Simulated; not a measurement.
# GaF₃: trial inputs and their diagnosis

3 inputs were typed for GaF₃. Each is run as it stands; the log then has to tell whether the result can be used.

The runs use an electronic-structure code, Gaussian basis; the settings change from run to run.

## (1) The molecule

The geometry comes from an earlier relaxation with PBE0-D4 in a triple-zeta def2 set; it is a stationary point.

SMILES `[F][Ga]([F])[F]`, 4 atoms, charge 0, spin multiplicity 1.

Atoms are counted from 1 here; the program's logs count them from 0.

Bond lengths: F1–Ga2 1.724 Å, Ga2–F3 1.724 Å, Ga2–F4 1.724 Å. Angles: F1–Ga2–F3 120.0°, F1–Ga2–F4 120.0°, F3–Ga2–F4 120.0°.

## (2) Try 1

The input, in.yaml:

```yaml
crystal:
  periodic: [false, false, false]
  atoms:
    - {symbol: F, position_ang: [-0.091978, -3.042701, 1.220646]}
    - {symbol: Ga, position_ang: [0.026130, -0.028393, -0.009829]}
    - {symbol: F, position_ang: [1.821911, 2.259728, 1.457555]}
    - {symbol: F, position_ang: [-1.651183, 0.697415, -2.706920]}
basis:
  gaussian: {orbitals: cc-pVDZ}
total_charge: -1
magnetization: {spin_polarized: true, initial_magnetization: 1}
hamiltonian: {xc: {name: wB97M-V}}
output: {forces: true}
```

On the command line:

```bash
$ dft run in.yaml --threads 4 --pin off --events-out ev --progress --plain --max-ram 10444MiB
```

The program printed:

```text
Functional definition: wB97M-V
  name "wB97M-V"
  cite "Mardirossian & Head-Gordon, J. Chem. Phys. 144, 214110 (2016) doi:10.1063/1.4952647"
  cite "Becke, J. Chem. Phys. 107, 8554 (1997) doi:10.1063/1.475007"
  cite "Vydrov & Van Voorhis, J. Chem. Phys. 133, 244103 (2010) doi:10.1063/1.3521275"
  # Of w^i u^j: cxij and so on, Table III.
  parameter omega = 0.3/bohr
  parameter cx = 0.15
  parameter cx01 = 1.007
  parameter cx10 = 0.259
  parameter css00 = 0.443
  parameter css04 = -1.437
  parameter css10 = -4.535
  parameter css20 = -3.390
  parameter css43 = 4.278
  parameter cos00 = 1.000
  parameter cos10 = 1.358
  parameter cos20 = 2.924
  parameter cos21 = -8.812
  parameter cos60 = -1.390
  parameter cos61 = 9.142
  parameter b = 6.0
  parameter c = 0.01
  gx(w, u) = 1 - cx + cx01*u + cx10*w
  gss(w, u) = css00 + css04*u^4 + css10*w + css20*w^2 + css43*w^4*u^3
  gos(w, u) = cos00 + cos10*w + (cos20 + cos21*u)*w^2 + (cos60 + cos61*u)*w^6
  exchange = spin_sum(e_x_unif_sr(omega)*gx(b97_w, b97_u_x)) + cx*exact_x_sr(omega) + exact_x_lr(omega)
  correlation = spin_sum(e_c_pw_mod_same_spin*gss(b97_w, b97_u_same))
      + integral(e_c_pw_mod_opposite_spin*gos(b97_w_opposite, b97_u_opposite)) + vv10(b, c)
711 factors; integrals over basis functions are off by at most 6.6e-4 eV
148 factors; integrals over basis functions are off by at most 3.1e-5 eV
mean field evaluation 1: about -60516.4750 eV, gradient 1.4e1 eV
mean field evaluation 2: about -60517.4264 eV, gradient 1.8e1 eV
mean field evaluation 4: about -60518.4164 eV, gradient 1.5e0 eV
mean field evaluation 8: about -60518.4565 eV, gradient 7.8e-2 eV
mean field evaluation 16: about -60518.4568 eV, gradient 5.2e-3 eV
mean field evaluation 32: about -60518.4568 eV, gradient 4.4e-5 eV
mean field -60518.45680914 eV, -2224.0122668524 hartree, gradient 8.4e-7 eV, S^2 0.909126; 6 other end points of the search recorded, 0 dependent functions left out
the calculation of the forces begins
reference -60518.45685245 eV, -2224.0122684442 hartree; 30, 29 occupied and 39, 40 virtual orbitals, 711 factors
Total energy: -60518.45685245 eV, -2224.0122684442 hartree
Atom 0 at    -0.091978    -3.042701     1.220646 Å, force     0.043397     1.108459    -0.452536 eV/Å
Atom 1 at     0.026130    -0.028393    -0.009829 Å, force     0.000353    -0.000044     0.000554 eV/Å
Atom 2 at     1.821911     2.259728     1.457555 Å, force    -0.660496    -0.841529    -0.539735 eV/Å
Atom 3 at    -1.651183     0.697415    -2.706920 Å, force     0.616745    -0.266886     0.991718 eV/Å
Dipole moment:    -0.000171     0.000047    -0.000290 e Å
```

Wall time 10 s (4 threads of Arm Neoverse V2, shared host).

Diagnosis: It ended without an error, which proves nothing about the input. The coordinates are in bohr but typed as ångström. The shortest distance is 3.26 Å (Ga2–F3), against 1.72 Å in the relaxed molecule. It also asks for charge -1 and multiplicity 2, another species or state than the molecule above. Its energy is no property of the relaxed molecule. Cure: take the coordinates from the file in ångström, and set charge and spin to those of the species named.

## (3) Try 2

The input, in.yaml:

```yaml
crystal:
  periodic: [false, false, false]
  atoms:
    - {symbol: F, position_ang: [-0.048673, -1.610127, 0.645938]}
    - {symbol: Ga, position_ang: [0.013827, -0.015025, -0.005201]}
    - {symbol: F, position_ang: [0.964113, 1.195796, 0.771305]}
    - {symbol: F, position_ang: [-0.873768, 0.369056, -1.432440]}
basis:
  gaussian: {orbitals: cc-pVTZ, fitting: {mean_field: cc-pVTZ-jkfit}}
magnetization: {spin_polarized: true, initial_magnetization: 1}
hamiltonian: {xc: {name: B2GP-PLYP}}
accuracy: high
scf: {lower_state_search: off}
output: {forces: true}
```

Same command.

The program printed:

```text
Error: a molecule whose nuclei and cores have a total charge of 58 cannot have a net charge of 0 together with 1 unpaired electrons
```

Run time: 0.05 s. Hardware: 4 threads of Arm Neoverse V2, shared host.

Diagnosis: The program refused the input. The number of unpaired electrons doesn't fit the electron count. To mend it, make charge and initial_magnetization agree: an even electron count takes an even number of unpaired electrons.

## (4) Try 3

The input, in.yaml:

```yaml
crystal:
  periodic: [false, false, false]
  atoms:
    - {symbol: F, position_ang: [-0.033996, -1.632262, 0.625438]}
    - {symbol: Ga, position_ang: [0.007325, 0.023196, 0.028567]}
    - {symbol: F, position_ang: [0.959261, 1.193847, 0.766892]}
    - {symbol: F, position_ang: [-0.880890, 0.388835, -1.440162]}
basis:
  gaussian: {orbitals: def2-SVPD, final_grid: {core_spheres: 1, valence_spheres: 1, degree: 5}}
hamiltonian: {xc: {name: PBE}}
output: {forces: true}
```

Same command.

The program printed:

```text
Functional definition: PBE
  name "PBE"
  cite "Perdew, Burke & Ernzerhof, Phys. Rev. Lett. 77, 3865 (1996) doi:10.1103/PhysRevLett.77.3865"
  parent pbe
  parameter kappa = 0.804
  parameter beta = 0.06672455060314922
  exchange = pbe_x(kappa = kappa, mu = beta*pi^2/3)
  correlation = pbe_c(beta = beta)
970 factors; their error is unknown
mean field evaluation 1: about -60495.7836 eV, gradient 7.3e1 eV
mean field evaluation 2: about -60447.1195 eV, gradient 1.9e2 eV
mean field evaluation 4: about -60503.5408 eV, gradient 1.2e1 eV
mean field evaluation 8: about -60475.4741 eV, gradient 1.4e2 eV
mean field evaluation 16: about -60509.2571 eV, gradient 6.0e-3 eV
mean field -60509.25709890 eV, -2223.6741837368 hartree, gradient 8.7e-5 eV, S^2 0.000000; 0 other end points of the search recorded, 0 dependent functions left out
the calculation of the forces begins
reference -60509.25710822 eV, -2223.6741840796 hartree; 29, 29 occupied and 78, 78 virtual orbitals, 970 factors
Total energy: -60509.25710822 eV, -2223.6741840796 hartree
Atom 0 at    -0.033996    -1.632262     0.625438 Å, force     1.007491    -4.510152     3.501087 eV/Å
Atom 1 at     0.007325     0.023196     0.028567 Å, force     5.941996     6.908254     4.443430 eV/Å
Atom 2 at     0.959261     1.193847     0.766892 Å, force    -4.629292    -5.571224    -3.434833 eV/Å
Atom 3 at    -0.880890     0.388835    -1.440162 Å, force    -2.320195     3.173122    -4.509684 eV/Å
Dipole moment:    -0.015290     0.035183     0.042794 e Å
```

Run time: 0.4 s. Hardware: 4 threads of Arm Neoverse V2, shared host.

What is wrong: It ended without an error, which proves nothing about the input. The integration grid is far too coarse. Its coordinates are also moved off the relaxed structure. Its energy carries the error of the grid. Cure: drop final_grid and take the default grid.

## (5) Summary

```tsv
try	level	ended	cause	time
1	wB97M-V/cc-pVDZ	converged	the coordinates are in bohr but typed as ångström	10 s
2	B2GP-PLYP/cc-pVTZ	refused	the number of unpaired electrons doesn't fit the electron count	0.05 s
3	PBE/def2-SVPD	converged	the integration grid is far too coarse	0.4 s
```

In words: 2 converged, 1 refused. A refusal costs next to no computing time. The dangerous case is the input that converges on a wrong geometry, charge, spin, basis or grid: often only a look at the input shows it.
